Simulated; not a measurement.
# SiGeO (triplet): the correlation ladder, cc-pVTZ, part 2 of 2

Gaussian basis; cc-pVTZ, core rule «outside noble gas», up to 20 orbitals frozen.

**6. CCSDT(Q) on ROHF**

The input, in.yaml:

```yaml
crystal:
  periodic: [false, false, false]
  atoms:
    - {symbol: O, position_ang: [0.000000, 0.000000, -1.855228]}
    - {symbol: Ge, position_ang: [0.000000, 0.000000, -0.227715]}
    - {symbol: Si, position_ang: [0.000000, 0.000000, 2.082943]}
basis:
  gaussian: {orbitals: cc-pVTZ}
magnetization: {spin_polarized: false, initial_magnetization: 2}
correlation: {method: ccsdt_q, electrons: outside_noble_gas}
```

Launch:

```bash
dft run in.yaml --threads 2 --pin off --events-out ev --progress --plain --max-ram 16896MiB --backend cuda --devices 0, --max-vram 18GiB
```

The program printed:

```text
Functional definition: HF
  name "HF"
  cite "Fock, Z. Phys. 61, 126 (1930) doi:10.1007/BF01340294"
  parent pbe
  exchange = exact_x
  correlation = 0
1248 factors; integrals over basis functions are off by at most 2.0e-7 eV
mean field evaluation 1: about -66366.2897 eV, gradient 5.0e1 eV
mean field evaluation 2: about -66366.2975 eV, gradient 5.0e1 eV
mean field evaluation 4: about -66371.0774 eV, gradient 2.1e1 eV
mean field evaluation 8: about -66372.6947 eV, gradient 6.0e-1 eV
mean field evaluation 16: about -66366.2897 eV, gradient 5.0e1 eV
mean field evaluation 32: about -66370.2201 eV, gradient 2.7e-3 eV
mean field evaluation 64: about -66367.6654 eV, gradient 1.0e0 eV
mean field evaluation 96: about -66367.5572 eV, gradient 2.7e-1 eV
mean field evaluation 128: about -66367.8283 eV, gradient 2.7e1 eV
mean field evaluation 160: about -66367.5578 eV, gradient 6.7e-2 eV
mean field evaluation 192: about -66367.2397 eV, gradient 6.6e-2 eV
mean field evaluation 224: about -66369.6561 eV, gradient 6.6e-3 eV
mean field evaluation 256: about -66369.3185 eV, gradient 1.2e-1 eV
mean field evaluation 288: about -66370.2198 eV, gradient 5.2e-2 eV
mean field evaluation 320: about -66368.5615 eV, gradient 5.0e0 eV
mean field evaluation 352: about -66367.5557 eV, gradient 4.7e-1 eV
mean field evaluation 384: about -66368.3197 eV, gradient 9.7e-4 eV
mean field evaluation 416: about -66367.7697 eV, gradient 1.2e1 eV
mean field evaluation 448: about -66367.2396 eV, gradient 3.3e-2 eV
mean field evaluation 480: about -66366.8456 eV, gradient 1.8e0 eV
mean field evaluation 512: about -66367.3885 eV, gradient 3.4e-4 eV
mean field evaluation 544: about -66365.2172 eV, gradient 2.5e-1 eV
mean field evaluation 576: about -66343.3854 eV, gradient 8.9e1 eV
mean field evaluation 608: about -66369.6561 eV, gradient 1.9e-2 eV
mean field evaluation 640: about -66365.2399 eV, gradient 6.2e-4 eV
mean field evaluation 672: about -66370.2093 eV, gradient 9.1e-2 eV
mean field evaluation 704: about -66348.1024 eV, gradient 8.9e1 eV
mean field evaluation 736: about -66369.2212 eV, gradient 5.7e0 eV
mean field evaluation 768: about -66370.2201 eV, gradient 1.2e-3 eV
mean field evaluation 800: about -66367.5199 eV, gradient 2.8e0 eV
mean field -66372.69752746 eV, -2439.1516451041 hartree, gradient 6.1e-6 eV, S^2 2.000000; 12 other end points of the search recorded, 0 dependent functions left out
mean field evaluation 832: about -66372.8627 eV, gradient 1.5e-1 eV
mean field evaluation 864: about -66369.6371 eV, gradient 3.4e0 eV
determinant -66372.69752746 eV, -2439.1516451041 hartree, with singles and doubles -66384.53488583 eV, -2439.5866600003 hartree
determinant -66370.22008516 eV, -2439.0606007788 hartree, with singles and doubles -66381.26608859 eV, -2439.4665339175 hartree
determinant -66369.65609083 eV, -2439.0398743692 hartree, with singles and doubles -66381.68939784 eV, -2439.4820902455 hartree
determinant -66369.42570752 eV, -2439.0314079387 hartree, with singles and doubles -66381.26884950 eV, -2439.4666353790 hartree
determinant -66369.31785313 eV, -2439.0274443632 hartree, with singles and doubles -66381.52901394 eV, -2439.4761962460 hartree
determinant -66367.55788888 eV, -2438.9627668700 hartree, with singles and doubles -66378.75821867 eV, -2439.3743713976 hartree
20 core orbitals not correlated: weight in the atoms' cores, before any rotation towards them, 0.988 or more for the frozen orbitals, at most 0.011 for the correlated occupied ones
reference -66372.69752746 eV, -2439.1516451041 hartree; 8, 6 occupied and 79, 81 virtual orbitals, 1248 factors
second order -11.55014636 eV of doubles, -0.07057295 eV of singles
cycle   1  -11.08670118 eV  change    5.4e-1 eV  update   2.0e-1
cycle   2  -11.87471216 eV  change   -7.9e-1 eV  update   1.8e-1
cycle   3  -12.42395748 eV  change   -5.5e-1 eV  update   5.2e-2
cycle   4  -12.60599360 eV  change   -1.8e-1 eV  update   2.9e-2
cycle   5  -12.54350353 eV  change    6.2e-2 eV  update   1.7e-2
cycle   6  -12.51708365 eV  change    2.6e-2 eV  update   1.0e-2
cycle   7  -12.53178387 eV  change   -1.5e-2 eV  update   5.7e-3
cycle   8  -12.54581194 eV  change   -1.4e-2 eV  update   3.1e-3
cycle   9  -12.54532165 eV  change    4.9e-4 eV  update   2.3e-3
cycle  10  -12.54239669 eV  change    2.9e-3 eV  update   1.1e-3
cycle  11  -12.54254055 eV  change   -1.4e-4 eV  update   6.9e-4
cycle  12  -12.54209591 eV  change    4.4e-4 eV  update   4.5e-4
cycle  13  -12.54151865 eV  change    5.8e-4 eV  update   1.9e-4
cycle  14  -12.54152805 eV  change   -9.4e-6 eV  update   1.0e-4
cycle  15  -12.54156476 eV  change   -3.7e-5 eV  update   7.9e-5
cycle  16  -12.54148344 eV  change    8.1e-5 eV  update   3.7e-5
cycle  17  -12.54146518 eV  change    1.8e-5 eV  update   2.3e-5
cycle  18  -12.54146150 eV  change    3.7e-6 eV  update   1.5e-5
cycle  19  -12.54146009 eV  change    1.4e-6 eV  update   7.8e-6
cycle  20  -12.54145424 eV  change    5.8e-6 eV  update   4.7e-6
cycle  21  -12.54145769 eV  change   -3.5e-6 eV  update   2.9e-6
cycle  22  -12.54146085 eV  change   -3.2e-6 eV  update   1.8e-6
cycle  23  -12.54145996 eV  change    8.8e-7 eV  update   1.1e-6
perturbative correction -0.04824072 eV, -0.0017728138 hartree
Total energy: -66385.28722815 eV, -2439.6143080706 hartree
```

Run time: 1.8 min. Hardware: 1 × H100 (card shared with other runs) with 2 threads of AMD EPYC 7R13, shared host; peak host memory 2.3 GiB.

From the report: correlation -12.5897 eV; T1 0.038; largest double amplitude 0.07.

**7. CCSDT(Q) on UHF**

in.yaml, as its differences from that of step 6:

```diff
@@ -8,3 +8,3 @@
   gaussian: {orbitals: cc-pVTZ}
-magnetization: {spin_polarized: false, initial_magnetization: 2}
+magnetization: {spin_polarized: true, initial_magnetization: 2}
 correlation: {method: ccsdt_q, electrons: outside_noble_gas}
```

Launched as before.

The program printed:

```text
Functional definition: HF
  name "HF"
  cite "Fock, Z. Phys. 61, 126 (1930) doi:10.1007/BF01340294"
  parent pbe
  exchange = exact_x
  correlation = 0
1248 factors; integrals over basis functions are off by at most 2.0e-7 eV
mean field evaluation 1: about -66366.5975 eV, gradient 3.5e1 eV
mean field evaluation 2: about -66366.6058 eV, gradient 3.5e1 eV
mean field evaluation 4: about -66372.6577 eV, gradient 3.7e0 eV
mean field evaluation 8: about -66372.8625 eV, gradient 1.5e-1 eV
mean field evaluation 16: about -66366.5975 eV, gradient 3.5e1 eV
mean field evaluation 32: about -66370.5150 eV, gradient 1.5e-3 eV
mean field evaluation 64: about -66372.6889 eV, gradient 1.0e0 eV
mean field evaluation 96: about -66372.8187 eV, gradient 1.1e0 eV
mean field evaluation 128: about -66371.9407 eV, gradient 2.7e0 eV
mean field evaluation 160: about -66368.6054 eV, gradient 3.2e0 eV
mean field evaluation 192: about -66367.1337 eV, gradient 1.0e1 eV
mean field evaluation 224: about -66367.7926 eV, gradient 1.8e-1 eV
mean field evaluation 256: about -66367.5385 eV, gradient 5.3e-1 eV
mean field evaluation 288: about -66370.1622 eV, gradient 2.2e-2 eV
mean field evaluation 320: about -66369.7114 eV, gradient 1.2e-1 eV
mean field evaluation 352: about -66369.7251 eV, gradient 3.9e-1 eV
mean field evaluation 384: about -66368.4159 eV, gradient 2.9e0 eV
mean field evaluation 416: about -66370.4396 eV, gradient 3.6e-1 eV
mean field evaluation 448: about -66370.4281 eV, gradient 3.5e-2 eV
mean field evaluation 480: about -66369.5495 eV, gradient 7.8e-2 eV
mean field -66372.86380193 eV, -2439.1577555780 hartree, gradient 2.2e-6 eV, S^2 2.054084; 12 other end points of the search recorded, 0 dependent functions left out
determinant -66372.86380193 eV, -2439.1577555780 hartree, with singles and doubles -66384.53442643 eV, -2439.5866431176 hartree
determinant -66370.51504394 eV, -2439.0714403138 hartree, with singles and doubles -66381.18096446 eV, -2439.4634056632 hartree
determinant -66370.42828759 eV, -2439.0682520770 hartree, with singles and doubles -66381.26270802 eV, -2439.4664096839 hartree
determinant -66370.16229562 eV, -2439.0584770522 hartree, with singles and doubles -66381.63455041 eV, -2439.4800746395 hartree
determinant -66369.79951623 eV, -2439.0451451554 hartree, with singles and doubles -66381.01351558 eV, -2439.4572520305 hartree
determinant -66369.56324597 eV, -2439.0364623837 hartree, with singles and doubles -66381.30082521 eV, -2439.4678104647 hartree
determinant -66369.48788246 eV, -2439.0336928256 hartree, with singles and doubles -66379.41070750 eV, -2439.3983499201 hartree
determinant -66369.46993219 eV, -2439.0330331655 hartree, with singles and doubles -66381.48348412 eV, -2439.4745230560 hartree
20 core orbitals not correlated: weight in the atoms' cores, before any rotation towards them, 0.986 or more for the frozen orbitals, at most 0.012 for the correlated occupied ones
reference -66372.86380193 eV, -2439.1577555780 hartree; 8, 6 occupied and 79, 81 virtual orbitals, 1248 factors
second order -11.38102634 eV of doubles, -0.00000000 eV of singles
cycle   1  -10.90441339 eV  change    4.8e-1 eV  update   1.9e-1
cycle   2  -11.68068365 eV  change   -7.8e-1 eV  update   1.7e-1
cycle   3  -12.27015586 eV  change   -5.9e-1 eV  update   5.4e-2
cycle   4  -12.44241659 eV  change   -1.7e-1 eV  update   2.9e-2
cycle   5  -12.37826559 eV  change    6.4e-2 eV  update   1.6e-2
cycle   6  -12.35359709 eV  change    2.5e-2 eV  update   9.4e-3
cycle   7  -12.36783257 eV  change   -1.4e-2 eV  update   4.6e-3
cycle   8  -12.37963444 eV  change   -1.2e-2 eV  update   2.4e-3
cycle   9  -12.37855667 eV  change    1.1e-3 eV  update   1.6e-3
cycle  10  -12.37678746 eV  change    1.8e-3 eV  update   8.4e-4
cycle  11  -12.37674832 eV  change    3.9e-5 eV  update   5.7e-4
cycle  12  -12.37646247 eV  change    2.9e-4 eV  update   3.9e-4
cycle  13  -12.37607121 eV  change    3.9e-4 eV  update   2.1e-4
cycle  14  -12.37610399 eV  change   -3.3e-5 eV  update   1.1e-4
cycle  15  -12.37615099 eV  change   -4.7e-5 eV  update   8.1e-5
cycle  16  -12.37604787 eV  change    1.0e-4 eV  update   4.6e-5
cycle  17  -12.37602389 eV  change    2.4e-5 eV  update   2.8e-5
cycle  18  -12.37600901 eV  change    1.5e-5 eV  update   1.9e-5
cycle  19  -12.37600342 eV  change    5.6e-6 eV  update   8.1e-6
cycle  20  -12.37599843 eV  change    5.0e-6 eV  update   5.2e-6
cycle  21  -12.37599934 eV  change   -9.1e-7 eV  update   3.5e-6
cycle  22  -12.37600294 eV  change   -3.6e-6 eV  update   1.9e-6
cycle  23  -12.37600204 eV  change    9.1e-7 eV  update   1.2e-6
perturbative correction -0.08289318 eV, -0.0030462681 hartree
Total energy: -66385.32269715 eV, -2439.6156115323 hartree
```

Wall time 65 s (1 × H100 (card shared with other runs) with 2 threads of AMD EPYC 7R13, shared host); peak host memory 1.3 GiB.

From the report: ⟨S²⟩ of the determinant 2.054 (pure triplet: 2.00); correlation -12.4589 eV; T1 0.037; largest double amplitude 0.07.

**8. Misses and costs**

No level here is safe as a reference; RCCSDT(Q) serves as a yardstick only. Rows without a time come out of other runs: HF, MP2 and CCSD of CCSD(T), CCSDT of CCSDT(Q). The times of RCCSD(T), UCCSD(T) include forces.

```
   method  energy from the lowest RHF (kcal/mol)  from RCCSDT(Q) (kcal/mol)     time
      RHF                                   0.00                    +290.33         
      UHF                                  -3.83                    +286.50         
     RMP2                                -267.98                     +22.35         
     UMP2                                -266.29                     +24.04         
    RCCSD                                -271.51                     +18.82         
    UCCSD                                -271.69                     +18.64         
 RCCSD(T)                                -288.52                      +1.81     71 s
 UCCSD(T)                                -288.40                      +1.93     35 s
  BCCD(T)                                -288.75                      +1.58     29 s
   RCCSDT                                -289.22                      +1.11         
   UCCSDT                                -289.24                      +1.09         
RCCSDT(Q)                                -290.33                          0  1.8 min
UCCSDT(Q)                                -291.15                      -0.82     65 s
```

Among the levels timed on like hardware and quicker than the yardstick, those that no quicker one beats, quickest first: BCCD(T) (29 s, +1.58 kcal/mol); UCCSDT(Q) (65 s, -0.82 kcal/mol).

**9. Outcome**

What follows sums up all 2 parts.

| quantity | value |
| --- | --- |
| RCCSDT(Q) below the RHF energy | -12.5899 eV |
| RMP2 from RCCSDT(Q) | +22.35 kcal/mol |
| UMP2 from RCCSDT(Q) | +24.04 kcal/mol |
| RCCSD from RCCSDT(Q) | +18.82 kcal/mol |
| RCCSD(T) from RCCSDT(Q) | +1.81 kcal/mol |
| UCCSD(T) from RCCSDT(Q) | +1.93 kcal/mol |
| UCCSDT(Q) from RCCSDT(Q) | -0.82 kcal/mol |
| T1 diagnostic | 0.035 |

What this shows: RCCSD(T) misses by +1.81 kcal/mol, 0.6 % of the correlation energy.
